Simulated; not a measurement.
# An interface of In on GaAs, part 3 of 4

This session takes GaAs and sets out to strain In to the base's plane, then build the interface, and read its line-up and energy.

DFT LDA, scalar-relativistic, plane waves, PAW. The steps go on from the part before.

## (7) Relaxing the stack

Contents of input.yaml:

```yaml
crystal:
  lattice:
    - [6.8627128638, 0.0, 0.0]
    - [-3.4313564319, 5.9432836789, 0.0]
    - [0.0, 0.0, 17.5717449096]
  atoms:
    - { symbol: As, position: [0.3333333333, 0.6666666667, 0.0284547723] }
    - { symbol: As, position: [0.0, 1.0, 0.0284547723] }
    - { symbol: As, position: [0.6666666667, 0.3333333333, 0.0284547723] }
    - { symbol: Ga, position: [0.3333333333, 1.0, 0.0744819865] }
    - { symbol: Ga, position: [0.0, 0.3333333333, 0.0744819865] }
    - { symbol: Ga, position: [0.6666666667, 0.6666666667, 0.0744819865] }
    - { symbol: As, position: [0.3333333333, 1.0, 0.2125636292] }
    - { symbol: As, position: [0.0, 1.3333333333, 0.2125636292] }
    - { symbol: As, position: [0.6666666667, 0.6666666667, 0.2125636292] }
    - { symbol: Ga, position: [0.3333333333, 1.3333333333, 0.2585908434] }
    - { symbol: Ga, position: [0.0, 0.6666666667, 0.2585908434] }
    - { symbol: Ga, position: [0.6666666667, 1.0, 0.2585908434] }
    - { symbol: As, position: [0.3333333333, 1.3333333333, 0.3966724861] }
    - { symbol: As, position: [0.0, 1.6666666667, 0.3966724861] }
    - { symbol: As, position: [0.6666666667, 1.0, 0.3966724861] }
    - { symbol: Ga, position: [0.3333333333, 1.6666666667, 0.4426997003] }
    - { symbol: Ga, position: [0.0, 1.0, 0.4426997003] }
    - { symbol: Ga, position: [0.6666666667, 1.3333333333, 0.4426997003] }
    - { symbol: In, position: [0.6666666667, 1.3333333333, 0.5963554706] }
    - { symbol: In, position: [0.1666666667, 1.3333333333, 0.5963554706] }
    - { symbol: In, position: [0.6666666667, 0.8333333333, 0.5963554706] }
    - { symbol: In, position: [0.1666666667, 0.8333333333, 0.5963554706] }
    - { symbol: In, position: [0.9937919036, 1.4968800856, 0.7364308795] }
    - { symbol: In, position: [0.4937919036, 1.4968800856, 0.7364308795] }
    - { symbol: In, position: [0.9937919036, 0.9968800856, 0.7364308795] }
    - { symbol: In, position: [0.4937919036, 0.9968800856, 0.7364308795] }
    - { symbol: In, position: [1.3209171405, 1.6604268379, 0.8765062883] }
    - { symbol: In, position: [0.8209171405, 1.6604268379, 0.8765062883] }
    - { symbol: In, position: [1.3209171405, 1.1604268379, 0.8765062883] }
    - { symbol: In, position: [0.8209171405, 1.1604268379, 0.8765062883] }
basis:
  ecutwfc: 420
kpoints:
  mp_grid: { grid: [6, 6, 2] }
hamiltonian:
  xc: lda
scf:
  occupations: { method: gaussian, width: 0.1 }
output:
  forces: true
  stress: true
  eigenvalues: true
  populations: true
  write_density: true
  write_potential: true
  elf: true
  volumetric_format: npy
relax:
  adjacent_minimum: "off"
  f_tol: 0.02
  max_steps: 70
  cell: { fix: [a, b, gamma, alpha, beta], stress_tol: 0.15 }
```

On the command line:

```sh
dft run input.yaml --threads 8 --pin off --max-ram 20480MiB --backend cpu --events-out ev --progress --plain --runs-dir out
```

Output:

```text
Warning: RAYON_NUM_THREADS=8 ignored (pool sized by the plan → 8); use --threads N
[... 2 set-up lines as earlier in the session ...]
Pseudopotential: As, paw, valence charge 15, recommended cutoff 420 eV (normal), As.paw
Pseudopotential: Ga, paw, valence charge 13, recommended cutoff 420 eV (normal), Ga.paw
[... 4 set-up lines as earlier in the session ...]
Crystal: 30 atoms, lattice volume = 716.700 Å³
Basis set: ecut = 420 eV, 14123 PW (Γ)
Bands: 245, of which v1, the nominal top of the filled ones, is band 204 counted from 1 (203 counted from 0)
Symmetry: 1 space group operations
Space group: P1 (ITA 1), of the structure as read, at distance tolerance 8.9e-5 Å
k-points: 40 of 72 (time reversal used)
Non-local potential: As, projectors of the file, l = 0: 2, l = 1: 2, l = 2: 3, l = 3: 1
Non-local potential: Ga, projectors of the file, l = 0: 2, l = 1: 2, l = 2: 3, l = 3: 1
[... 2 set-up lines as earlier in the session ...]
PAW frozen core: As, regenerated for the run's functional, and the local potential with it (the file was generated under x = pbe(κ = 0.804, μ = 0.2195149727645171), c = pbe(β = 0.06672455060314922))
PAW frozen core: Ga, regenerated for the run's functional, and the local potential with it (the file was generated under x = pbe(κ = 0.804, μ = 0.2195149727645171), c = pbe(β = 0.06672455060314922))
[... 1 set-up line as earlier in the session ...]
PAW one-centre angular grid: As, 590 points (default); XC on 64 Gauss nodes
PAW one-centre angular grid: Ga, 590 points (default); XC on 64 Gauss nodes
[... 4 set-up lines as earlier in the session ...]
SCF iter   1: F=—  HF=-141814.612570 eV  |F-HF|=—  |Δ(HF+E_count)|=         —  Δρ=6.55e-3  dr2=3.83e-1  ethr=1.77e-3  ⟨swp⟩=6.0  Hψ=37692  notcnv=0  defer=220
preconditioner: auto → LDOS  [metal: Δε(μ)=0.018 eV  Ē_g=14.474 eV  σ=0.100 eV  W_gap=0.10  n_scr=186 (ndim 8)  ℏωp=24.7 eV  f_vac=0.019  D(μ)=9.87/eV (n_scr^D=50)  β→1.0]
SCF iter   2: F=—  HF=-141814.557136 eV  |F-HF|=—  |Δ(HF+E_count)|=   5.54e-2  Δρ=4.19e-3  dr2=1.20e-1  ethr=9.38e-5  ⟨swp⟩=2.4  Hψ=17290  notcnv=0  defer=1329
SCF iter   3: F=—  HF=-141814.507546 eV  |F-HF|=—  |Δ(HF+E_count)|=   4.96e-2  Δρ=9.72e-4  dr2=1.34e-2  ethr=2.95e-5  ⟨swp⟩=2.0  Hψ=16647  notcnv=0  defer=1329
SCF iter   4: F=—  HF=-141814.504959 eV  |F-HF|=—  |Δ(HF+E_count)|=   2.59e-3  Δρ=2.98e-4  dr2=1.87e-3  ethr=3.29e-6  ⟨swp⟩=2.0  Hψ=16652  notcnv=0  defer=1329
SCF iter   5: F=—  HF=-141814.504606 eV  |F-HF|=—  |Δ(HF+E_count)|=   3.53e-4  Δρ=1.19e-4  dr2=4.08e-4  ethr=4.58e-7  ⟨swp⟩=2.0  Hψ=14848  notcnv=0  defer=1329
SCF iter   6: F=—  HF=-141814.504539 eV  |F-HF|=—  |Δ(HF+E_count)|=   6.69e-5  Δρ=5.13e-5  dr2=5.42e-5  ethr=1.00e-7  ⟨swp⟩=2.0  Hψ=14853  notcnv=0  defer=1329
SCF iter   7: F=—  HF=-141814.504405 eV  |F-HF|=—  |Δ(HF+E_count)|=   1.34e-4  Δρ=1.80e-5  dr2=9.90e-6  ethr=1.33e-8  ⟨swp⟩=2.0  Hψ=15483  notcnv=0  defer=912
SCF iter   8: F=—  HF=-141814.504403 eV  |F-HF|=—  |Δ(HF+E_count)|=   1.18e-6  Δρ=6.34e-6  dr2=8.84e-7  ethr=2.43e-9  ⟨swp⟩=2.0  Hψ=14919  notcnv=0  defer=870
SCF iter   9: F=-141814.504403 eV  HF=-141814.504403 eV  |F-HF|=8.21e-8  |Δ(HF+E_count)|=   9.60e-8  Δρ=2.34e-6  dr2=9.13e-8  ethr=2.45e-11  ⟨swp⟩=12.4  Hψ=82354  notcnv=0
SCF 1 converged in 9 iterations: F = -141814.504403 eV  dr2 = 9.13e-8
relax step   1: F+E_penalty+E_count = -141814.50440320 eV  Δ(F+E_penalty+E_count) = +0.000e0 eV  max|allowed force component| = 6.285e-1 eV/Å  Δτ_max = 0.0000 Å  P = -1.169 GPa  Ω = 716.700 Å³  fix = [a, b, alpha, beta, gamma]  reactions: a -1.766, b -1.822 GPa; alpha -0.033, beta -0.070, gamma +1.018 GPa/rad  (9 SCF iters, dr2 threshold 1.00e-7 eV, accepted)
[... from here on, the SCF cycles and remarks between the steps are left out, and one step in 2 is shown ...]
relax step   2: F+E_penalty+E_count = -141814.84854099 eV  Δ(F+E_penalty+E_count) = -3.441e-1 eV  max|allowed force component| = 3.578e-1 eV/Å  Δτ_max = 0.1288 Å  P = -1.423 GPa  Ω = 713.096 Å³  energy of the carried Pulay correction = +5.944e-4 eV  fix = [a, b, alpha, beta, gamma]  reactions: a -2.020, b -2.062 GPa; alpha -0.026, beta -0.057, gamma +1.169 GPa/rad  (7 SCF iters, dr2 threshold 3.00e-6 eV, accepted)
relax step   4: F+E_penalty+E_count = -141814.91526625 eV  Δ(F+E_penalty+E_count) = -1.065e-2 eV  max|allowed force component| = 3.151e-2 eV/Å  Δτ_max = 0.0372 Å  P = -1.397 GPa  Ω = 709.764 Å³  energy of the carried Pulay correction = +1.147e-3 eV  fix = [a, b, alpha, beta, gamma]  reactions: a -2.052, b -2.082 GPa; alpha -0.022, beta -0.047, gamma +1.188 GPa/rad  (6 SCF iters, dr2 threshold 1.38e-6 eV, accepted)
relax step   6: F+E_penalty+E_count = -141814.92614014 eV  Δ(F+E_penalty+E_count) = -4.607e-3 eV  max|allowed force component| = 5.230e-2 eV/Å  Δτ_max = 0.1181 Å  P = -1.304 GPa  Ω = 708.732 Å³  energy of the carried Pulay correction = +1.318e-3 eV  fix = [a, b, alpha, beta, gamma]  reactions: a -1.989, b -1.975 GPa; alpha -0.006, beta -0.013, gamma +1.141 GPa/rad  (7 SCF iters, dr2 threshold 8.45e-8 eV, accepted)
relax step   8: F+E_penalty+E_count = -141814.93401010 eV  Δ(F+E_penalty+E_count) = -5.877e-3 eV  max|allowed force component| = 7.017e-2 eV/Å  Δτ_max = 0.0691 Å  P = -1.280 GPa  Ω = 708.777 Å³  energy of the carried Pulay correction = +1.311e-3 eV  fix = [a, b, alpha, beta, gamma]  reactions: a -1.914, b -1.900 GPa; alpha +0.006, beta +0.014, gamma +1.103 GPa/rad  (7 SCF iters, dr2 threshold 3.29e-7 eV, accepted)
relax step  10: F+E_penalty+E_count = -141814.93781830 eV  Δ(F+E_penalty+E_count) = -4.833e-4 eV  max|allowed force component| = 2.480e-2 eV/Å  Δτ_max = 0.0302 Å  P = -1.308 GPa  Ω = 708.899 Å³  energy of the carried Pulay correction = +1.290e-3 eV  fix = [a, b, alpha, beta, gamma]  reactions: a -1.960, b -1.950 GPa; alpha +0.000, beta +0.003, gamma +1.134 GPa/rad  (6 SCF iters, dr2 threshold 7.27e-8 eV, accepted)
relax step  12: F+E_penalty+E_count = -141814.93701911 eV  Δ(F+E_penalty+E_count) = +1.393e-3 eV  max|allowed force component| = 7.891e-3 eV/Å  Δτ_max = 0.0000 Å  P = -1.291 GPa  Ω = 708.733 Å³  fix = [a, b, alpha, beta, gamma]  reactions: a -1.946, b -1.934 GPa; alpha +0.001, beta +0.008, gamma +1.116 GPa/rad  stress off target by 6.09e-3 GPa on what of the cell is left free  SCF on the basis re-selected at this cell (its energy is not comparable with the rows above)  (5 SCF iters)
[... 1 line left out ...]
SCF converged after 5 iterations
Free energy (F): -141814.937019 eV
Harris-Foulkes:  -141814.937019 eV  (|F-HF|=1.16e-10)
Internal energy: -141814.884932 eV  (E = F + TS)
E sigma→0 (E₀):  -141814.910976 eV
Entropy (-TS):   -0.052087 eV (-1.736 meV/atom)
Fermi energy:    9.075175 eV
--- Per-component energies (eV) ---
  E_band       = -3120.832611
  E_kinetic    = 4890.072342
  E_local      = -51133.989155  (includes V_loc(G=0)·N_el)
  E_nonlocal   = 2279.118591
  E_hartree    = 24288.487668
  E_xc         = -3903.303199
  E_vxc        = -2468.399582  (∫ρ·V_xc dr)
  E_paw        = -81147.423355  (= ΣΔE_a)
  E_vpaw       = -5264.608946  (= ΣTr[D̂ρ^β])
  E_aug_tail   = -0.000721  (compensation charges beyond the density's cutoff)
  E_ewald      = -37125.494929
  E_core_change = 37.647826  (= ΣΔE_core)
  E_smearing   = -0.052087  (= −TS)
  E_closure    = 0.000000  (closes the sum)
  Σ components = -141814.937019   (vs F -141814.937019, Δ=0.00e0)
--- Forces (eV/Å), atoms counted from 1 ---
  atom   1  As     0.00034729     0.00040674     0.00560510
  atom   2  As     0.00127985    -0.00084702    -0.00331149
  atom   3  As     0.00000748     0.00142269     0.00188715
  atom   4  Ga     0.00359188    -0.00633480    -0.00215373
  atom   5  Ga     0.00392553     0.00563625     0.00055194
  atom   6  Ga    -0.00789101     0.00084840     0.00034335
  atom   7  As     0.00316624    -0.00074020     0.00046788
  atom   8  As     0.00211990     0.00122987    -0.00016071
  atom   9  As    -0.00170185     0.00191359    -0.00028160
  atom  10  Ga    -0.00301242     0.00272571    -0.00338888
  atom  11  Ga     0.00495966     0.00219633    -0.00152172
  atom  12  Ga    -0.00115180    -0.00320507    -0.00266030
  atom  13  As    -0.00034928     0.00132158    -0.00328262
  atom  14  As     0.00088125     0.00013693    -0.00118258
  atom  15  As     0.00213903     0.00001912    -0.00323927
  atom  16  Ga    -0.00111689    -0.00195852    -0.00096156
  atom  17  Ga    -0.00068085    -0.00081557     0.00227827
  atom  18  Ga    -0.00086135    -0.00060802     0.00217919
  atom  19  In    -0.00106556    -0.00132452    -0.00212562
  atom  20  In     0.00346963    -0.00253070     0.00333399
  atom  21  In    -0.00158463     0.00234372     0.00514152
  atom  22  In     0.00005663     0.00353470     0.00261340
  atom  23  In    -0.00324595    -0.00306662     0.00127714
  atom  24  In    -0.00138529     0.00001790    -0.00119397
  atom  25  In    -0.00186155     0.00102192     0.00527103
  atom  26  In    -0.00267455    -0.00397537    -0.00078352
  atom  27  In    -0.00064787     0.00050092     0.00195484
  atom  28  In     0.00374928     0.00182825    -0.00223344
  atom  29  In    -0.00429094    -0.00143884    -0.00073717
  atom  30  In     0.00382911    -0.00025818    -0.00369459
  max |Σ_I F_I| component: 7.99e-6 eV/Å
--- Stress (GPa, compression-positive) ---
       -1.946383       0.000025      -0.007486
        0.000025      -1.933671      -0.000891
       -0.007486      -0.000891       0.006094
  P = ⅓ Tr σ = -1.2913 GPa (-12.913 kbar)
--- Band table (eV; the first three rows and the last of 40) ---
[... 4 lines left out ...]
--- Relaxed structure (11 steps of the walk, 11 accepted, 1 SCFs on fresh bases) ---
  F+E_penalty+E_count = -141814.93701911 eV   max|allowed force component| = 7.891e-3 eV/Å   (the final SCF, on the basis selected at the relaxed cell)
  cell:  # Å, volume = 708.7326 Å³
    - [6.8627128638, 2.8969676201958096e-110, 4.6771042043369284e-116]
    - [-3.4313564319, 5.9432836789, -6.174984035463122e-116]
    - [1.1975567625412645e-115, -1.1342686457021726e-115, 17.376413494793464]
  atoms:
    - { symbol: As, position: [0.33528802483054354, 0.6679331312159216, 0.030371297837674664] }
    - { symbol: As, position: [0.0021272789140329706, 1.0017875759517723, 0.019073559639916717] }
    - { symbol: As, position: [0.6691671175636404, 0.33464387429853537, 0.014879038376869703] }
    - { symbol: Ga, position: [0.3367319022646592, 1.0081281680641287, 0.07263351032911597] }
    - { symbol: Ga, position: [-0.0046978435182573886, 0.3297037165047739, 0.07283241848440247] }
    - { symbol: Ga, position: [0.67410383978501, 0.6663216887367195, 0.07256877862867028] }
    - { symbol: As, position: [0.336597693791713, 1.0034609950728484, 0.21335034482315107] }
    - { symbol: As, position: [9.80627336660822e-5, 1.3335230153465278, 0.21342974903549247] }
    - { symbol: As, position: [0.6701640717962448, 0.6671373170995827, 0.21328818803009914] }
    - { symbol: Ga, position: [0.3346687468232829, 1.3356203651837992, 0.25945193118777904] }
    - { symbol: Ga, position: [0.004084840469320783, 0.6690256415144453, 0.259634282347273] }
    - { symbol: Ga, position: [0.6681456626379406, 0.99947093135194, 0.25958933563427067] }
    - { symbol: As, position: [0.33277846755655627, 1.3350310081530081, 0.4000932862437114] }
    - { symbol: As, position: [0.005201149402161764, 1.6707847636711248, 0.40055725668369063] }
    - { symbol: As, position: [0.6680735526135895, 0.9980508986620132, 0.4003632597189353] }
    - { symbol: Ga, position: [0.3352222990799797, 1.667238764413796, 0.45566146179187433] }
    - { symbol: Ga, position: [0.0020400709536839146, 1.0019974841912567, 0.45460360729961213] }
    - { symbol: Ga, position: [0.6683833816691728, 1.3344453195700812, 0.4447916853684207] }
    - { symbol: In, position: [0.6584845081989508, 1.328982956242439, 0.5966110169144568] }
    - { symbol: In, position: [0.16719377394387264, 1.321472977712519, 0.588877382215136] }
    - { symbol: In, position: [0.6553068101742693, 0.843175421616951, 0.5892455783792744] }
    - { symbol: In, position: [0.13519881172919995, 0.8141920499502892, 0.5892392897187144] }
    - { symbol: In, position: [0.9912051158453664, 1.4632486201054344, 0.7351061162801287] }
    - { symbol: In, position: [0.523300644632095, 1.5269483256382743, 0.7344601045793784] }
    - { symbol: In, position: [0.9925159301839046, 0.996580639550882, 0.7350401043989526] }
    - { symbol: In, position: [0.4591181439854804, 0.9944773308771938, 0.7344123738916007] }
    - { symbol: In, position: [1.328172605860035, 1.6630362649399186, 0.8774482252408855] }
    - { symbol: In, position: [0.8714840679980344, 1.6714299614535801, 0.8797805775978159] }
    - { symbol: In, position: [1.3157964435069178, 1.19774087772617, 0.8800306255709254] }
    - { symbol: In, position: [0.7895476677749327, 1.1169709423840761, 0.8801364207517717] }
--- Löwdin populations: 30 sites ---
  site symbol       q [e]
     0     As     15.0234
     1     As     15.0486
     2     As     15.0564
     3     Ga     12.9822
     4     Ga     12.9831
     5     Ga     12.9830
     6     As     14.9716
     7     As     14.9709
     8     As     14.9713
     9     Ga     12.9778
    10     Ga     12.9773
    11     Ga     12.9776
    12     As     14.9492
    13     As     14.9494
    14     As     14.9492
    15     Ga     13.0942
    16     Ga     13.1009
    17     Ga     13.0706
    18     In     12.9838
    19     In     12.8935
    20     In     12.8930
    21     In     12.8927
    22     In     12.9783
    23     In     12.9786
    24     In     13.0070
    25     In     12.9778
    26     In     12.9792
    27     In     12.9245
    28     In     12.9272
    29     In     12.9262
  spilling = 0.001474 (of n_electrons = 408.000000)
```

It took 38 min on 8 threads of Arm Neoverse V2, shared host; peak memory 9 GiB.

Relaxation path:

```
step  E - E(step 1) (eV/cell)  largest force component (eV/Å)  pressure (GPa)  volume (Å³)
   1                   0.0000                          0.6285           -1.17       716.70
   2                  -0.3441                          0.3578           -1.42       713.10
   3                  -0.4002                          0.1488           -1.35       708.72
   4                  -0.4109                          0.0315           -1.40       709.76
   5                  -0.4171                          0.0368           -1.35       709.23
   6                  -0.4217                          0.0523           -1.30       708.73
   7                  -0.4237                          0.0726           -1.20       707.40
   8                  -0.4296                          0.0702           -1.28       708.78
   9                  -0.4329                          0.0341           -1.28       708.58
  10                  -0.4334                          0.0248           -1.31       708.90
  11                  -0.4340                          0.0079           -1.29       708.73
  12                  -0.4326                          0.0079           -1.29       708.73
```

Step 1 is the start. Step 12 repeats the geometry before it on a plane-wave basis chosen anew for that cell, so its energy need not be comparable with the rows above.

|  | before | after | change |
| --- | --- | --- | --- |
| a (Å) | 6.863 | 6.863 | 0.0 % |
| b (Å) | 6.863 | 6.863 | 0.0 % |
| c (Å) | 17.572 | 17.376 | -1.1 % |
| volume (Å³/atom) | 23.89 | 23.62 | -1.1 % |
| shortest distance (Å) | 2.426 | 2.422 | -0.2 % |
| space group (0.01 Å) | P1 | P1 | same |

Plane-averaged electrostatic potential energy of an electron across the stack, counted from the Fermi level:

z (Å), V (eV) and a bar:
```
     0.00      -1.59 #####################
     0.29      -2.13 ####################
     0.58      -4.42 ##############
     1.16      -6.01 ###########
     1.45      -4.14 ###############
     1.74      -2.15 ####################
     2.03       0.35 #########################
     2.32       2.22 ##############################
     2.90       0.50 ##########################
     3.19      -1.54 #####################
     3.48      -2.11 ####################
     3.76      -3.68 ################
     4.05      -6.30 ##########
     4.63      -5.03 #############
     4.92      -2.83 ##################
     5.21      -0.33 ########################
     5.50       1.92 #############################
     5.79       2.42 ##############################
     6.37      -1.13 ######################
     6.66      -1.76 ####################
     6.95      -2.54 ###################
     7.24      -5.13 #############
     7.53      -6.81 #########
     8.11      -3.60 ################
     8.40      -1.70 #####################
     8.69       0.45 #########################
     8.98       1.32 ###########################
     9.56      -3.66 ################
     9.85      -8.00 ######
    10.14     -10.43 #
    10.43     -10.36 #
    10.72      -7.80 #######
    11.29      -0.08 ########################
    11.58       0.59 ##########################
    11.87      -1.21 ######################
    12.16      -5.50 ############
    12.45      -9.25 ###
    13.03      -9.69 ##
    13.32      -6.28 ##########
    13.61      -1.85 ####################
    13.90       0.53 ##########################
    14.19       0.38 #########################
    14.77      -6.91 #########
    15.06     -10.02 ##
    15.35     -10.68 
    15.64      -8.84 ####
    15.93      -4.74 ##############
    16.51       1.43 ############################
    16.80       1.08 ###########################
    17.09      -0.65 #######################
```

Site by site:

```csv
atom,Löwdin electrons
As1,15.02
As2,15.05
As3,15.06
Ga4,12.98
Ga5,12.98
Ga6,12.98
As7,14.97
As8,14.97
As9,14.97
Ga10,12.98
Ga11,12.98
Ga12,12.98
As13,14.95
As14,14.95
As15,14.95
Ga16,13.09
Ga17,13.10
Ga18,13.07
In19,12.98
In20,12.89
In21,12.89
In22,12.89
In23,12.98
In24,12.98
In25,13.01
In26,12.98
In27,12.98
In28,12.92
In29,12.93
In30,12.93
```

The Löwdin counts miss 0.60 of the 408 electrons, which the atomic orbitals do not span, so they are no charges.

Density in a lattice plane of the grid's cell (edges 6.86 and 17.38 Å, at 0.002 of the third edge), which holds As and Ga and In.

Ten even steps from ' ' (0.00 e/Å³) to '@' (44.79 e/Å³):
```
                    
                    
                    
                    
::      ....        
                    
                    
                    
                    
                    
@@                  
            ..++    
                    
                    
              ++    
      --..          
                    
                    
..    ..            
--                  
```
Columns run along the first of these edges and rows up along the second, over one cell in 10 and 20 even steps from the bottom left corner. Atoms in the plane (fractional): As at (0.00, 0.02), Ga at (0.34, 0.07), As at (0.34, 0.21), Ga at (0.67, 0.26), As at (0.67, 0.40), Ga at (0.00, 0.45), In at (0.99, 0.74), In at (0.46, 0.73).

ELF in the same plane.

Ten even steps from '0' (0.01) to '9' (0.74):
```
8621002336
1233223332
3333333333
3333333233
0333103232
1333323233
4333333333
1333333333
4433213333
3430001134
3230058792
3320074295
0000059982
0013333331
0287881031
0283593331
0069940000
5531230014
5951230048
2872210058
```
Columns run along the first of these edges and rows up along the second, over one cell in 10 and 20 even steps from the bottom left corner. Atoms in the plane (fractional): As at (0.00, 0.02), Ga at (0.34, 0.07), As at (0.34, 0.21), Ga at (0.67, 0.26), As at (0.67, 0.40), Ga at (0.00, 0.45), In at (0.99, 0.74), In at (0.46, 0.73).

Both are smooth fields of the valence electrons: close to the nuclei they are not physical.

Outside the cores ELF peaks at 0.77 on the As–Ga line, 1.1 Å from As; 0.71 beside As, off the lines to its neighbours, 0.9 Å from As; 0.71 on the As–In line, 0.9 Å from As.

The plane's vectors are held, so a pressure remains.

## (8) What the interface gives

```csv
quantity,value
distance across the interface (one of the two),2.31 Å
slope of the mean potential in base and film,"-0.002, +0.036 eV/Å"
"excess energy, both interfaces",1.02 J/m²
```

(Continued in part 4 of 4.)
